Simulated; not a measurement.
# YCu2S2: convergence with n extra bands

Input of the first run (n extra bands 1); the others differ in this setting and in those tied to it:

File input.yaml:

```yaml
crystal:
  lattice:
    - [3.9274043162, 0.0, 0.0]
    - [-1.9637021581, 3.4012319087, 0.0]
    - [0.0, 0.0, 6.414112]
  atoms:
    - { symbol: "Y", position: [-0.012626, -0.006433, 0.001953] }
    - { symbol: Cu, position: [0.328581, 0.664152, 0.337109] }
    - { symbol: Cu, position: [0.676774, 0.336592, 0.663803] }
    - { symbol: S, position: [0.333145, 0.661885, 0.733842] }
    - { symbol: S, position: [0.676183, 0.335574, 0.269669] }
hamiltonian:
  xc: pbe
  pseudopotentials: { kind: paw }
  hubbard:
    sites:
      - { species: Cu, l: d, u_eff: 5.0 }
      - { species: "Y", l: d, u_eff: 4.0 }
kpoints:
  mp_grid: { grid: [6, 6, 3] }
scf:
  occupations: { method: cold, width: 0.1 }
  n_extra_bands: 1
output:
  forces: true
  stress: true
  eigenvalues: true
```

Potentials or basis: built-in PAW.

Launch:

```sh
$ dft run input.yaml --threads 2 --pin off --max-ram 5632MiB --backend cpu --events-out ev --progress --plain --runs-dir out
```

The cell isn't the ideal one: atoms moved at random, drawn with an rms of 0.05 Å.

The cell comes from a database or a generator and needn't be the stable form of this composition.

Hardware: 2 threads of Arm Neoverse V2, on a shared host.

```tsv
n extra bands	energy less the tightest run, at zero smearing (meV/atom)	SCF cycles	CPU time (s)	peak memory (GiB)
1	0.00	14	29	0.49
2	0.00	14	26	0.5
4	0.00	14	26	0.5
8	0.00	14	28	0.51
16	0.00	14	31	0.52
32	0.00	14	38	0.56
```

Against the tightest run, the energy stays within 1 meV/atom from 1 on. The tightest run that finished is the yardstick and may itself not be fully converged.

Caveat, for the tightest run too: the run has no spin polarisation; U without spin polarisation on a metal has little footing.
